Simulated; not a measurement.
# BaTiO3: response to strain

Aim: deform BaTiO3 (equal xx and yy strain of +1 %) and compute stress, forces and field gradients with LAPW, PAW and all-electron datasets made for the crystal.

Method: DFT LDA, scalar-relativistic.

**1. Starting point**

The structure is trigonal, space group R3m (No. 160). Conventional cell: a = 5.655 Å, b = 5.655 Å, c = 6.953 Å, α = 90.00°, β = 90.00°, γ = 120.00°. Around Ba (site symmetry 3m) lie 12 O at 2.79 to 2.88 Å. Ti (site symmetry 3m) has 6 O at 1.88 to 2.14 Å as nearest neighbours. O (site symmetry m) is surrounded by 2 Ti at 1.88 to 2.14 Å.

Coordinates:

```cif
data_structure
_symmetry_space_group_name_H-M 'P 1'
_symmetry_Int_Tables_number 1
_cell_length_a 4.0041
_cell_length_b 4.0041
_cell_length_c 4.0041
_cell_angle_alpha 89.852
_cell_angle_beta 89.852
_cell_angle_gamma 89.852
_cell_volume 64.20
loop_
_atom_site_label
_atom_site_type_symbol
_atom_site_fract_x
_atom_site_fract_y
_atom_site_fract_z
_atom_site_occupancy
Ba1 Ba 0.00000 0.00000 0.00000 1
Ti1 Ti 0.51400 0.51400 0.51400 1
O1 O 0.49160 0.49160 0.98150 1
O2 O 0.49160 0.98150 0.49160 1
O3 O 0.98150 0.49160 0.49160 1
```

Atoms are numbered in the order of the input: Ba1, Ti2, O3, O4, O5.

**2. After the deformation**

Space group R3m before, R3m after.

**3. All-electron LAPW**

input.yaml

```yaml
crystal:
  lattice:
    - [2.8559448391, 1.6488805216, 2.317731608]
    - [-2.8559448391, 1.6488805216, 2.317731608]
    - [0.0, -3.2977610432, 2.317731608]
  atoms:
    - { symbol: Ba, position: [0.0, 0.0, 0.0] }
    - { symbol: Ti, position: [0.514, 0.514, 0.514] }
    - { symbol: O, position: [0.4916, 0.4916, 0.9815] }
    - { symbol: O, position: [0.4916, 0.9815, 0.4916] }
    - { symbol: O, position: [0.9815, 0.4916, 0.4916] }
kpoints:
  mp_grid: { grid: [9, 9, 9] }
  band_path:
    path:
      - [0.0, 0.0, 0.0]
      - [0.5, 0.0, 0.0]
      - [0.5, -0.5, 0.5]
      - [0.4959704052, -0.5040295948, 0.4959704052]
      - [0.4959704052, 0.4959704052, 0.4959704052]
      - [0.0, 0.0, 0.0]
      - [0.5, -0.5, 0.0]
    npoints: 5
scf:
  occupations: { method: fermi_dirac, width: 0.05 }
hamiltonian:
  xc: lda
  pseudopotentials: { kind: all_electron, lapw: { basis_error: 0.001 } }
output:
  forces: true
  stress: true
  eigenvalues: true
```

Started as:

```bash
$ dft run input.yaml --threads 2 --pin off --max-ram 8192MiB --backend cpu --events-out ev --progress --plain --runs-dir out
```

The program printed, cut to the lines that bear on the results:

```text
LAPW: plane waves up to 10.672 Å⁻¹, error target 1.0e-3 eV per atom; small_component_spin mean_spin; O in spheres of 0.881 Å, 8 of its electrons in bands, Dirac shells []; Ti in spheres of 1.009 Å, 20 of its electrons in bands, Dirac shells []; Ba in spheres of 1.106 Å, 28 of its [...]
Pseudopotentials: kind: all_electron
Pseudopotential: Ba, LAPW, valence charge 28, Koelling and Harmon's equation, gaussian nucleus
Pseudopotential: Ti, LAPW, valence charge 20, Koelling and Harmon's equation, gaussian nucleus
Pseudopotential: O, LAPW, valence charge 8, Koelling and Harmon's equation, gaussian nucleus
Functional definition: SPW92
[...]
Crystal: 5 atoms, lattice volume = 65.487 Å³
Basis set: ecut = 433.9479708207213 eV, 1357 PW (Γ), exchange–correlation at level 2
Bands: 44, of which v1, the nominal top of the filled ones, is band 36 counted from 1 (35 counted from 0)
Symmetry: 6 space group operations
Space group: R3m (ITA 160), of the structure as read, at distance tolerance 4.0e-5 Å
k-points: 85 of 729 (time reversal used)
[...]
SCF iter   1: F=—  HF=-250510.103476 eV  |F-HF|=—  |Δ(HF+E_count)|=         —  Δρ=1.35e-1  dr2=1.43e1  ethr=1.98e-2  ⟨swp⟩=2.0  Hψ=24337  notcnv=0
[...]
the basis was enlarged: its passes take 847.1 KiB over the memory plan, 2 of 2 planned eigensolver slots
[...]
SCF iter  10: F=-250504.054512 eV  HF=-250504.054512 eV  |F-HF|=1.63e-9  |Δ(HF+E_count)|=   2.17e-6  Δρ=4.46e-6  dr2=6.62e-9  ethr=1.05e-8  ⟨swp⟩=2.0  Hψ=11396  notcnv=0
[...]
NSCF: frozen V_eff on 31 k-points
SCF converged after 10 iterations
Free energy (F): -250504.054512 eV
[...]
E sigma→0 (E₀):  -250504.054512 eV
Fermi energy:    12.650641 eV
[...]
--- Forces (eV/Å), atoms counted from 1 ---
  atom   1  Ba     0.00000000    -0.00000000     0.12618131
  atom   2  Ti     0.00000000    -0.00000000     0.24944073
  atom   3  O      0.00000000     0.08962748    -0.12521842
  atom   4  O      0.07761968    -0.04481374    -0.12521842
  atom   5  O     -0.07761968    -0.04481374    -0.12521842
[...]
--- Stress (GPa, compression-positive) ---
       -9.827846      -0.000000       0.000000
        0.000000      -9.827846       0.000000
        0.000000       0.000000      -7.602414
  P = ⅓ Tr σ = -9.0860 GPa (-90.860 kbar)
--- Band table (eV; the first three rows and the last of 85) ---
[...]
```

Wall time 2 min (2 threads of Arm Neoverse V2, shared host); peak memory 0.89 GiB.

Read from it: pressure -9.09 GPa; gap 2.26 eV, indirect from T to Γ; largest force 0.249 eV/Å.

**4. PAW on the default files**

input.yaml

```yaml
crystal:
  lattice:
    - [2.8559448391, 1.6488805216, 2.317731608]
    - [-2.8559448391, 1.6488805216, 2.317731608]
    - [0.0, -3.2977610432, 2.317731608]
  atoms:
    - { symbol: Ba, position: [0.0, 0.0, 0.0] }
    - { symbol: Ti, position: [0.514, 0.514, 0.514] }
    - { symbol: O, position: [0.4916, 0.4916, 0.9815] }
    - { symbol: O, position: [0.4916, 0.9815, 0.4916] }
    - { symbol: O, position: [0.9815, 0.4916, 0.4916] }
kpoints:
  mp_grid: { grid: [9, 9, 9] }
scf:
  occupations: { method: fermi_dirac, width: 0.05 }
hamiltonian:
  xc: lda
  pseudopotentials: { kind: paw }
output:
  forces: true
  stress: true
  eigenvalues: true
  efg: { contact_densities: true }
```

Started as:

```bash
$ dft run input.yaml --threads 2 --pin off --max-ram 8192MiB --backend cpu --events-out ev --progress --plain --runs-dir out
```

The program printed, cut to the lines that bear on the results:

```text
Ba: output.efg is read without spin–orbit coupling, which moves field gradients at and beside such atoms by some per cent and up to a factor of two; PAW files take it under magnetization.noncollinear and magnetization.spin_orbit
[...]
Pseudopotentials: kind: paw
Pseudopotential: Ba, paw, valence charge 10, recommended cutoff 420 eV (normal)
Pseudopotential: Ti, paw, valence charge 12, recommended cutoff 420 eV (normal)
Pseudopotential: O, paw, valence charge 6, recommended cutoff 420 eV (normal)
[... 1 set-up line as earlier in the session ...]
[...]
Crystal: 5 atoms, lattice volume = 65.487 Å³
Basis set: ecut = 420 eV, 1309 PW (Γ)
Bands: 25, of which v1, the nominal top of the filled ones, is band 20 counted from 1 (19 counted from 0)
[... 2 set-up lines as earlier in the session ...]
k-points: 85 of 729 (time reversal used)
[...]
--- Stress (GPa, compression-positive) ---
       -9.955374       0.000000       0.000000
        0.000000      -9.955374       0.000000
        0.000000       0.000000      -7.711316
  P = ⅓ Tr σ = -9.2074 GPa (-92.074 kbar)
--- PAW observables at the nuclei: V_zz in 10²¹ V/m², potentials from the cell's mean, atoms counted from 1 ---
  atom   1  Ba V_zz =    -0.437593   η = 0.0000   by run symmetry: allowed
            electrostatic potential = -9627.729286 V   contact ρ = 2057489.726677 e/Å³
  atom   2  Ti V_zz =    +1.335983   η = 0.0000   by run symmetry: allowed
            electrostatic potential = -2529.730636 V   contact ρ = 56425.642186 e/Å³
  atom   3  O  V_zz =    +2.022657   η = 0.0488   by run symmetry: allowed
            electrostatic potential = -627.184160 V   contact ρ = 2125.338984 e/Å³
[...]
            electrostatic potential = -627.184160 V   contact ρ = 2125.338984 e/Å³
[...]
            electrostatic potential = -627.184160 V   contact ρ = 2125.338984 e/Å³
--- Band table (eV; the first three rows and the last of 85) ---
[... band rows left out ...]
[...]
```

Wall time 7.6 s (2 threads of Arm Neoverse V2, shared host); peak memory 0.43 GiB.

This run gives: pressure -9.21 GPa; gap on the k mesh 2.30 eV (an odd mesh misses the zone boundary); largest force 0.271 eV/Å; Vzz Ba1 -0.44 (η = 0.00), Ti2 1.34 (η = 0.00), O3 2.02 (η = 0.05) (10²¹ V/m²).

**5. All-electron PAW on datasets made for the crystal**

input.yaml: that of step 4 with these lines changed.

```diff
@@ -17,3 +17,3 @@
   xc: lda
-  pseudopotentials: { kind: paw }
+  pseudopotentials: { kind: all_electron, datasets: crystal }
 output:
```

Started as:

```bash
$ dft run input.yaml --threads 2 --pin off --max-ram 8192MiB --backend cpu --events-out ev --progress --plain --runs-dir out
```

The program printed, cut to the lines that bear on the results:

```text
[...]
Ba: output.efg is read without spin–orbit coupling, which moves field gradients at and beside such atoms by some per cent and up to a factor of two; PAW files take it under magnetization.noncollinear and magnetization.spin_orbit
[...]
[... 1 set-up line as earlier in the session ...]
Pseudopotential: Ba, paw, valence charge 10, recommended cutoff 580 eV (normal), Koelling and Harmon's equation, gaussian nucleus
Pseudopotential: Ti, paw, valence charge 12, recommended cutoff 580 eV (normal), Koelling and Harmon's equation, gaussian nucleus
Pseudopotential: O, paw, valence charge 6, recommended cutoff 580 eV (normal), Koelling and Harmon's equation, gaussian nucleus
[... 1 set-up line as earlier in the session ...]
[...]
Crystal: 5 atoms, lattice volume = 65.487 Å³
Basis set: ecut = 580 eV, 2103 PW (Γ)
Bands: 25, of which v1, the nominal top of the filled ones, is band 20 counted from 1 (19 counted from 0)
[...]
--- Stress (GPa, compression-positive) ---
       -9.828613       0.000000       0.000000
        0.000000      -9.828613       0.000000
        0.000000       0.000000      -7.603504
  P = ⅓ Tr σ = -9.0869 GPa (-90.869 kbar)
--- PAW observables at the nuclei: V_zz in 10²¹ V/m², potentials from the cell's mean, atoms counted from 1 ---
  atom   1  Ba V_zz =    -0.442732   η = 0.0000   by run symmetry: allowed
            electrostatic potential = -9622.715969 V   contact ρ = 2057075.193657 e/Å³
  atom   2  Ti V_zz =    +1.358730   η = 0.0000   by run symmetry: allowed
            electrostatic potential = -2526.552620 V   contact ρ = 56472.157038 e/Å³
  atom   3  O  V_zz =    +1.924755   η = 0.0502   by run symmetry: allowed
            electrostatic potential = -625.161881 V   contact ρ = 2125.861861 e/Å³
[...]
            electrostatic potential = -625.161881 V   contact ρ = 2125.861860 e/Å³
[...]
            electrostatic potential = -625.161881 V   contact ρ = 2125.861860 e/Å³
--- Band table (eV; the first three rows and the last of 85) ---
[... band rows left out ...]
[...]
```

Wall time 52 s (2 threads of Arm Neoverse V2, shared host); peak memory 1.7 GiB.

This run gives: pressure -9.09 GPa; gap on the k mesh 2.30 eV (an odd mesh misses the zone boundary); largest force 0.249 eV/Å; Vzz Ba1 -0.44 (η = 0.00), Ti2 1.36 (η = 0.00), O3 1.92 (η = 0.05) (10²¹ V/m²).

**6. Side by side**

Stress (GPa, compression positive):

```csv
method,xx,yy,zz,yz,xz,xy
LAPW,-9.83,-9.83,-7.60,0.00,0.00,0.00
PAW,-9.96,-9.96,-7.71,0.00,0.00,0.00
crystal datasets,-9.83,-9.83,-7.60,0.00,0.00,0.00
```

Forces (eV/Å):

```csv
atom,LAPW x,LAPW y,LAPW z,PAW x,PAW y,PAW z,crystal datasets x,crystal datasets y,crystal datasets z
Ba1,0.000,0.000,0.126,0.000,0.000,0.126,0.000,0.000,0.126
Ti2,0.000,0.000,0.249,0.000,0.000,0.271,0.000,0.000,0.249
O3,0.000,0.090,-0.125,0.000,0.102,-0.132,0.000,0.089,-0.125
O4,0.078,-0.045,-0.125,0.088,-0.051,-0.132,0.077,-0.045,-0.125
O5,-0.078,-0.045,-0.125,-0.088,-0.051,-0.132,-0.077,-0.045,-0.125
```

| method | pressure (GPa) | gap on the k mesh (eV) | largest force (eV/Å) | Vzz Ba1 (10²¹ V/m²) | Vzz Ti2 (10²¹ V/m²) | Vzz O3 (10²¹ V/m²) | SCF cycles, all passes |
| --- | --- | --- | --- | --- | --- | --- | --- |
| LAPW | -9.09 | 2.30 | 0.249 | – | – | – | 10 |
| PAW | -9.21 | 2.30 | 0.271 | -0.44 | 1.34 | 2.02 | 6 |
| crystal datasets | -9.09 | 2.30 | 0.249 | -0.44 | 1.36 | 1.92 | 12 |

**7. Results**

| quantity | value |
| --- | --- |
| pressure | LAPW -9.09, PAW -9.21, crystal datasets -9.09 GPa |
| largest shear or deviatoric stress (LAPW) | 1.48 GPa |

In words: The largest part of the stress beyond the pressure is 1.48 GPa in size, in the zz component; the atoms are carried along and not relaxed. No run of the undeformed cell stands beside it, so the pressure holds what the given cell had before the change. PAW: stress within 0.13 GPa of LAPW, forces within 22 meV/Å. Crystal datasets: stress within 0.01 GPa of LAPW, forces within 1 meV/Å. Spin-orbit coupling is left out, though the cell holds Ba; in elements this heavy it can shift bands and gaps by tenths of an eV.

The gaps are Kohn-Sham values of a semilocal functional, not quasiparticle or optical gaps. Such gaps usually fall short of the measured ones.
